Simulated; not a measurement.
# CaFe2P2: structure and electronic properties, part 4 of 4

Aim: for CaFe2P2, find the equilibrium cell and see whether it has a gap, which orbitals make up the states near it and how charge is shared.

DFT PBE, scalar-relativistic, plane waves, PAW. Earlier steps stand in the parts before.

### 5 Bands, states and charges

input.yaml

```yaml
crystal:
  lattice:
    - [-1.9129246873, 1.9129246873, 4.9626198725]
    - [1.9129246873, -1.9129246873, 4.9626198725]
    - [1.9129246873, 1.9129246873, -4.9626198725]
  atoms:
    - { symbol: Ca, position: [0.0, 0.0, 0.0] }
    - { symbol: Fe, position: [0.75, 0.25, 0.5] }
    - { symbol: Fe, position: [0.25, 0.75, 0.5] }
    - { symbol: P, position: [0.3593054875, 0.3593054875, 0.0] }
    - { symbol: P, position: [0.6406945125, 0.6406945125, 0.0] }
basis:
  ecutwfc: 420
kpoints:
  mp_grid: { grid: [14, 14, 14] }
  band_path:
    path:
      - [[0.0, 0.0, 0.0], [0.0, 0.0, 0.5], [0.25, 0.25, 0.25], [0.0, 0.5, 0.0], [0.0, 0.0, 0.0], [0.5, 0.5, -0.5], [0.28714614, 0.71285386, -0.28714614]]
      - [[-0.28714614, 0.28714614, 0.28714614], [0.0, 0.0, 0.0]]
      - [[0.0, 0.0, 0.5], [-0.07429229, 0.07429229, 0.5]]
      - [[0.5, 0.5, -0.07429229], [0.5, 0.5, -0.5]]
    npoints: 14
hamiltonian:
  xc: pbe
scf:
  occupations: { method: gaussian, width: 0.1 }
  n_extra_bands: 12
output:
  forces: true
  stress: true
  eigenvalues: true
  populations: true
  dos: { projected: true, de: 0.02, nscf_kmesh: { grid: [21, 21, 21] } }
  bader: true
  write_density: true
  write_potential: true
  elf: true
  volumetric_format: npy
```

On the command line:

```sh
> dft run input.yaml --threads 2 --pin off --max-ram 5120MiB --backend cpu --events-out ev --progress --plain --runs-dir out
```

Output:

```text
Warning: RAYON_NUM_THREADS=2 ignored (pool sized by the plan → 2); use --threads N
scf.n_extra_bands = 12 over 26 filled bands (N_el = 52.0): the run solves 38 bands
Engine: dft, aarch64-unknown-linux-gnu
Pseudopotentials: kind: paw
Pseudopotential: Ca, paw, valence charge 10, recommended cutoff 420 eV (normal), Ca.paw
Pseudopotential: Fe, paw, valence charge 16, recommended cutoff 420 eV (normal), Fe.paw
Pseudopotential: P, paw, valence charge 5, recommended cutoff 420 eV (normal), P.paw
Functional definition: PBE
  parameter kappa = 0.804
  parameter beta = 0.06672455060314922
  exchange = pbe_x(kappa = kappa, mu = beta*pi^2/3)
  correlation = pbe_c(beta = beta)
Crystal: 5 atoms, lattice volume = 72.638 Å³
Basis set: ecut = 420 eV, 1421 PW (Γ), exchange–correlation on 80×80×80 points (8 copies of the dense FFT grid, shifted against one another)
Bands: 38, of which v1, the nominal top of the filled ones, is band 26 counted from 1 (25 counted from 0)
Symmetry: 16 space group operations
Space group: I4/mmm (ITA 139), of the structure as read, at distance tolerance 4.2e-5 Å
k-points: 244 of 2744
Non-local potential: Ca, projectors of the file, l = 0: 3, l = 1: 2, l = 2: 2
Non-local potential: Fe, projectors of the file, l = 0: 3, l = 1: 2, l = 2: 3, l = 3: 1
Non-local potential: P, projectors of the file, l = 0: 2, l = 1: 2, l = 2: 2
PAW form: soft (Blöchl's): semilocal exchange-correlation on the pseudo side does not see the compensation charge
PAW one-centre angular grid: Ca, 110 points (default); XC on 64 Gauss nodes
PAW one-centre angular grid: Fe, 590 points (default); XC on 64 Gauss nodes
PAW one-centre angular grid: P, 110 points (default); XC on 64 Gauss nodes
Initial density: superposition of atomic densities (neutral atoms: chi_scale 0, normalization atom), corrected by the library's trained network
Initial wavefunctions: pseudopotential atomic-orbital guess
Functional: x = pbe(κ = 0.804, μ = 0.2195149727645171), c = pbe(β = 0.06672455060314922)
SCF iter   1: F=—  HF=-12293.521340 eV  |F-HF|=—  |Δ(HF+E_count)|=         —  Δρ=5.17e-3  dr2=1.91e-2  ethr=1.77e-3  ⟨swp⟩=7.6  Hψ=47084  notcnv=0  defer=221
preconditioner: auto → Kerker (q_TF=auto, 2.580 Å⁻¹)  [metal: Δε(μ)=0.008 eV  Ē_g=11.106 eV  σ=0.100 eV  W_gap=0.04  n_scr=24 (ndim 8)  ℏωp=25.4 eV  f_vac=0.000  D(μ)=1.85/eV (n_scr^D=10)]
SCF iter   2: F=—  HF=-12293.520538 eV  |F-HF|=—  |Δ(HF+E_count)|=   8.02e-4  Δρ=1.22e-3  dr2=1.06e-3  ethr=3.68e-5  ⟨swp⟩=1.7  Hψ=11743  notcnv=0  defer=301
SCF iter   3: F=—  HF=-12293.520455 eV  |F-HF|=—  |Δ(HF+E_count)|=   8.34e-5  Δρ=7.12e-4  dr2=4.28e-4  ethr=2.03e-6  ⟨swp⟩=2.4  Hψ=11359  notcnv=0  defer=301
SCF iter   4: F=—  HF=-12293.520411 eV  |F-HF|=—  |Δ(HF+E_count)|=   4.34e-5  Δρ=1.39e-4  dr2=1.33e-5  ethr=8.23e-7  ⟨swp⟩=2.0  Hψ=10290  notcnv=0  defer=301
SCF iter   5: F=—  HF=-12293.520407 eV  |F-HF|=—  |Δ(HF+E_count)|=   3.95e-6  Δρ=3.61e-5  dr2=1.29e-6  ethr=2.57e-8  ⟨swp⟩=2.3  Hψ=10744  notcnv=0  defer=301
SCF iter   6: F=—  HF=-12293.520407 eV  |F-HF|=—  |Δ(HF+E_count)|=   7.60e-8  Δρ=1.31e-5  dr2=1.86e-7  ethr=2.48e-9  ⟨swp⟩=2.4  Hψ=11939  notcnv=0  defer=301
SCF iter   7: F=-12293.520407 eV  HF=-12293.520407 eV  |F-HF|=6.31e-9  |Δ(HF+E_count)|=   1.29e-8  Δρ=3.30e-6  dr2=1.36e-8  ethr=1.92e-10  ⟨swp⟩=13.8  Hψ=63120  notcnv=0
SCF 1 converged in 7 iterations: F = -12293.520407 eV  dr2 = 1.36e-8
NSCF: frozen V_eff on 130 k-points
NSCF: frozen V_eff on 726 k-points
SCF converged after 7 iterations
Free energy (F): -12293.520407 eV
Harris-Foulkes:  -12293.520407 eV  (|F-HF|=6.31e-9)
Internal energy: -12293.510985 eV  (E = F + TS)
E sigma→0 (E₀):  -12293.515696 eV
Entropy (-TS):   -0.009422 eV (-1.884 meV/atom)
Fermi energy:    13.369608 eV
--- Per-component energies (eV) ---
  E_band       = -608.096887
  E_kinetic    = 1142.957254
  E_local      = -6941.824295  (includes V_loc(G=0)·N_el)
  E_nonlocal   = 558.656650
  E_hartree    = 2956.235663
  E_xc         = -503.731419
  E_vxc        = -606.842718  (∫ρ·V_xc dr)
  E_paw        = -4726.863331  (= ΣΔE_a)
  E_vpaw       = -673.511965  (= ΣTr[D̂ρ^β])
  E_aug_tail   = 0.001701  (compensation charges beyond the density's cutoff)
  E_ewald      = -4778.943209
  E_smearing   = -0.009422  (= −TS)
  E_closure    = -0.000000  (closes the sum)
  Σ components = -12293.520407   (vs F -12293.520407, Δ=0.00e0)
--- Forces (eV/Å), atoms counted from 1 ---
  atom   1  Ca     0.00000000     0.00000000    -0.00000000
  atom   2  Fe    -0.00000000     0.00000000     0.00000000
  atom   3  Fe     0.00000000     0.00000000     0.00000000
  atom   4  P      0.00000000    -0.00000000    -0.00132648
  atom   5  P      0.00000000    -0.00000000     0.00132648
  max |Σ_I F_I| component: 2.43e-17 eV/Å
--- Stress (GPa, compression-positive) ---
       -0.011282      -0.000000      -0.000000
       -0.000000      -0.011282       0.000000
        0.000000       0.000000      -0.007294
  P = ⅓ Tr σ = -0.0100 GPa (-0.100 kbar)
--- Band table (eV; the first three rows and the last of 244) ---
  k-point 0: bands = ["-73.3425", "-73.3208", "-39.5817", "-39.5817", "-39.4730", "-39.4730", "-39.2925", "-39.2673", "-27.1313", "-8.1866", "-8.1866", "-8.1800", "0.2487", "3.1385", "6.9768", "9.2519", "9.2519", "9.5048", "10.0639", "10.0639", "10.3923", "12.5380", "12.6507", "12.9352", "13.1499", "13.1499", "13.9277", "14.2117", "15.6891", "15.6891", "17.2335", "17.6653", "18.2598", "18.3558", "18.4412", "18.9384", "18.9384", "19.2255"]
  k-point 1: bands = ["-73.3420", "-73.3214", "-39.5825", "-39.5758", "-39.4792", "-39.4724", "-39.2919", "-39.2679", "-27.1305", "-8.1942", "-8.1917", "-8.1783", "0.3318", "3.1320", "7.0522", "9.0930", "9.2626", "9.5554", "9.8694", "10.0883", "10.4590", "12.4929", "12.6454", "12.8596", "13.0646", "13.0729", "14.0068", "14.0599", "15.3191", "15.9946", "17.4146", "17.9204", "17.9476", "18.5134", "18.7028", "18.8939", "18.9992", "19.5861"]
  k-point 2: bands = ["-73.3405", "-73.3229", "-39.5846", "-39.5593", "-39.4964", "-39.4709", "-39.2901", "-39.2696", "-27.1283", "-8.2144", "-8.2063", "-8.1733", "0.5678", "3.1173", "7.2403", "8.7458", "9.2914", "9.3710", "9.7048", "10.1388", "10.6028", "12.4092", "12.5877", "12.6801", "12.8740", "12.8771", "13.7850", "14.1328", "14.7939", "16.6709", "17.5524", "17.5642", "18.2352", "18.2720", "18.8926", "19.0899", "19.6941", "20.4213"]
  k-point 243: bands = ["-73.3425", "-73.3208", "-39.5817", "-39.5817", "-39.4730", "-39.4730", "-39.2926", "-39.2673", "-27.1308", "-8.1997", "-8.1862", "-8.1862", "1.1350", "1.7197", "7.5581", "9.3701", "9.3701", "9.8138", "9.8138", "9.9528", "10.4183", "11.8054", "12.9739", "13.3310", "13.3310", "13.6420", "13.9277", "14.9624", "15.4019", "16.6926", "16.6926", "17.2306", "17.4779", "18.3243", "18.3243", "18.3734", "19.2898", "19.2898"]
--- Löwdin populations: 5 sites ---
  site symbol       q [e]
     0     Ca      8.4452
     1     Fe     15.8731
     2     Fe     15.8731
     3      P      5.3759
     4      P      5.3759
  spilling = 0.020322 (of n_electrons = 52.000000)
--- Bader charges: 5 sites ---
  site symbol  charge [e]  shift [e]
     0     Ca      1.3476     0.0000
     1     Fe      0.1307     0.0062
     2     Fe      0.1307     0.0062
     3      P     -0.8045     0.0062
     4      P     -0.8046     0.0062
  estimated error of the sums over rays = 6.5e-4 e
```

It took 94 s on 2 threads of Arm Neoverse V1, shared host; peak memory 1.3 GiB.

Site by site:

```csv
atom,Löwdin electrons,Bader charge (e),Bader volume (Å³)
Ca1,8.45,+1.35,12.6
Fe2,15.87,+0.13,11.8
Fe3,15.87,+0.13,11.8
P4,5.38,-0.80,18.2
P5,5.38,-0.80,18.2
```

The Löwdin counts miss 1.06 of the 52 electrons, which the atomic orbitals do not span, so they are no charges.

bands.tsv at the labelled points (eV, zero at the Fermi level; the bands nearest the Fermi level):

```
point  band 23  band 24  band 25  band 26  band 27  band 28  band 29  band 30
    Γ    -0.72    -0.43    -0.22    -0.22     0.56     0.84     2.32     2.32
    X    -1.75    -1.00    -0.82    -0.60    -0.58     0.43     0.78     0.88
    P    -1.88    -0.91    -0.91    -0.59    -0.59     0.43     0.83     0.83
    N    -1.54    -1.50    -0.92    -0.58     0.91     1.62     1.70     2.38
    Γ    -0.72    -0.43    -0.22    -0.22     0.56     0.84     2.32     2.32
    M    -0.40    -0.04    -0.04     0.27     0.56     1.59     2.03     3.32
    S    -1.33    -1.31    -1.23     0.24     0.68     0.92     2.54     2.91
   S0    -1.33    -1.31    -1.23     0.24     0.68     0.92     2.54     2.91
    Γ    -0.72    -0.43    -0.22    -0.22     0.56     0.84     2.32     2.32
    X    -1.75    -1.00    -0.82    -0.60    -0.58     0.43     0.78     0.88
    R    -1.84    -1.00    -0.85    -0.61    -0.27     0.44     0.78     1.04
    G    -1.84    -1.00    -0.85    -0.61    -0.27     0.44     0.78     1.04
    M    -0.40    -0.04    -0.04     0.27     0.56     1.59     2.03     3.32
```

States per cell in windows of 1 eV, from dos.tsv and pdos.tsv (zero at the Fermi level):

```csv
from,to,total,Fe 3d,P 3p
-6,-5,2.42,0.48,1.50
-5,-4,3.38,1.08,2.03
-4,-3,4.45,1.74,2.42
-3,-2,2.88,2.30,0.30
-2,-1,5.26,4.63,0.18
-1,0,4.79,4.00,0.32
0,1,3.44,2.18,0.68
1,2,2.83,1.29,0.89
2,3,1.53,0.44,0.57
3,4,2.20,0.31,0.37
4,5,5.44,0.41,0.45
```

The solved bands begin to run out at 5.5 eV, so nothing above is shown.

Below -6 eV lie 29 or so more states.

The maps below are laid out on this run's own conventional cell (a, b, c = 3.826, 3.826, 9.925 Å).

Density in a lattice plane of the grid's cell (edges 3.83 and 9.93 Å, at 0.000 of the third edge), which holds Ca and Fe and P.

Values in e/Å³, 12 rows by 6 columns:
```
 1.00  0.31  0.11  0.11  0.10  0.32
 0.10  0.13  0.35  1.13  0.36  0.13
 0.37  0.38  3.66 32.84  3.66  0.38
 0.18  0.76  0.56  1.13  0.56  0.76
 0.60  0.55  0.20  0.11  0.20  0.55
 0.30  0.19  0.08  0.05  0.08  0.19
 0.60  0.55  0.20  0.11  0.20  0.55
 0.18  0.76  0.56  1.13  0.56  0.76
 0.37  0.38  3.66 32.84  3.66  0.38
 0.10  0.13  0.36  1.13  0.35  0.13
 1.00  0.32  0.10  0.11  0.11  0.31
 6.92  2.45  0.10  0.05  0.10  2.45
```
Columns run along the first of these edges and rows up along the second, over one cell in 6 and 12 even steps from the bottom left corner. Atoms in the plane (fractional): Ca at (0.00, 0.00), Fe at (0.50, 0.75), Fe at (0.50, 0.25), P at (0.00, 0.36), P at (0.00, 0.64).

ELF in the same plane.

Ten even steps from '0' (0.01) to '9' (0.88):
```
9960111069
3201333102
0012111210
2221464122
6533797335
3772464277
0186212681
1587434785
9874212478
6531000135
9874212478
1587434785
0186212681
3772464277
6533797335
2221464122
0012111210
3201333102
9960111069
8991000199
```
Columns run along the first of these edges and rows up along the second, over one cell in 10 and 20 even steps from the bottom left corner. Atoms in the plane (fractional): Ca at (0.00, 0.00), Fe at (0.50, 0.75), Fe at (0.50, 0.25), P at (0.00, 0.36), P at (0.00, 0.64).

Both are smooth fields of the valence electrons: close to the nuclei they are not physical.

The highest ELF values outside the cores: 0.83 in the shell around P, 0.8 Å from P; 0.79 beside P, off the lines to its neighbours, 0.9 Å from P.

### 6 A run with other settings

input.yaml

```yaml
crystal:
  lattice:
    - [-1.9129246873, 1.9129246873, 4.9626198725]
    - [1.9129246873, -1.9129246873, 4.9626198725]
    - [1.9129246873, 1.9129246873, -4.9626198725]
  atoms:
    - { symbol: Ca, position: [0.0, 0.0, 0.0] }
    - { symbol: Fe, position: [0.75, 0.25, 0.5] }
    - { symbol: Fe, position: [0.25, 0.75, 0.5] }
    - { symbol: P, position: [0.3593054875, 0.3593054875, 0.0] }
    - { symbol: P, position: [0.6406945125, 0.6406945125, 0.0] }
basis:
  ecutwfc: 420
kpoints:
  mp_grid: { grid: [14, 14, 14] }
hamiltonian:
  xc: pbe
  hubbard: { sites: [{ species: P, l: f, u_eff: 4.0 }] }
scf:
  occupations: { method: gaussian, width: 0.1 }
  max_iter: 50
output:
  forces: true
  eigenvalues: true
  stress: true
```

On the command line:

```sh
> dft run input.yaml --threads 2 --pin off --max-ram 5120MiB --backend cpu --events-out ev --progress --plain --runs-dir out
```

Output:

```text
Error: inconsistent input (hamiltonian.hubbard.sites[].l, hamiltonian.hubbard.sites[].shell): the file of P doesn't list 4f, and it can't be added: PBE doesn't bind the shell 4f of the free atom, whose level lies at +1.11 eV. Type an atom or ion with it (hamiltonian.pseudopotentials.projection_atoms), take another file or name another shell
```

It took 0.11 s on 2 threads of Arm Neoverse V1, shared host; peak memory 0.082 GiB.

### 7 Diagnosis

Nothing was computed: the input was turned down at the start. Its message: «inconsistent input (hamiltonian.hubbard.sites[].l, hamiltonian.hubbard.sites[].shell): the file of P doesn't list 4f, and it can't be added: PBE doesn't bind the shell 4f of the free atom, whose level lies at +1.11 eV ...»

The suspect setting: hamiltonian.hubbard.sites is [{species: P, l: f, u_eff: 4.0}]. U was placed on a shell that is absent, full or empty, where it has nothing to correct.

What to do: delete hamiltonian.hubbard.sites.

### 8 Outcome

What follows sums up all 4 parts. Changes of volume or cell count from the first structure of part 1.

| quantity | value |
| --- | --- |
| relaxed cell (conventional) | a = 3.826 Å, b = 3.826 Å, c = 9.925 Å, α = 90.00°, β = 90.00°, γ = 90.00° |
| space group (0.01 Å) | I4/mmm (No. 139) |
| volume | 14.53 Å³/atom |
| formation energy (elements from runs with the same settings, not shown) | -0.87 eV/atom |
| gap | none (metal) |
| states at the Fermi level | 1.86 per eV per cell |
| Bader charges | Ca +1.35, Fe +0.13, P -0.80 e |
| step 6, run with hubbard.sites [{species: P, l: f, u_eff: 4.0}] (against step 5) | refused |

The relaxed volume is 2.1 % smaller than at the start. The start is a reported cell, which holds thermal expansion that this zero-temperature run lacks. It comes out metallic. Of the projected weight within 0.25 eV of the Fermi level, the largest part is Fe 3d (74 %). The projections leave out shells that the potentials don't hold, such as empty d states. Bader charges reach 1.3 e, so charge transfer in this metal is strong. A spin-polarised run here lost its starting moments, which speaks against magnetism, though one start doesn't rule it out.
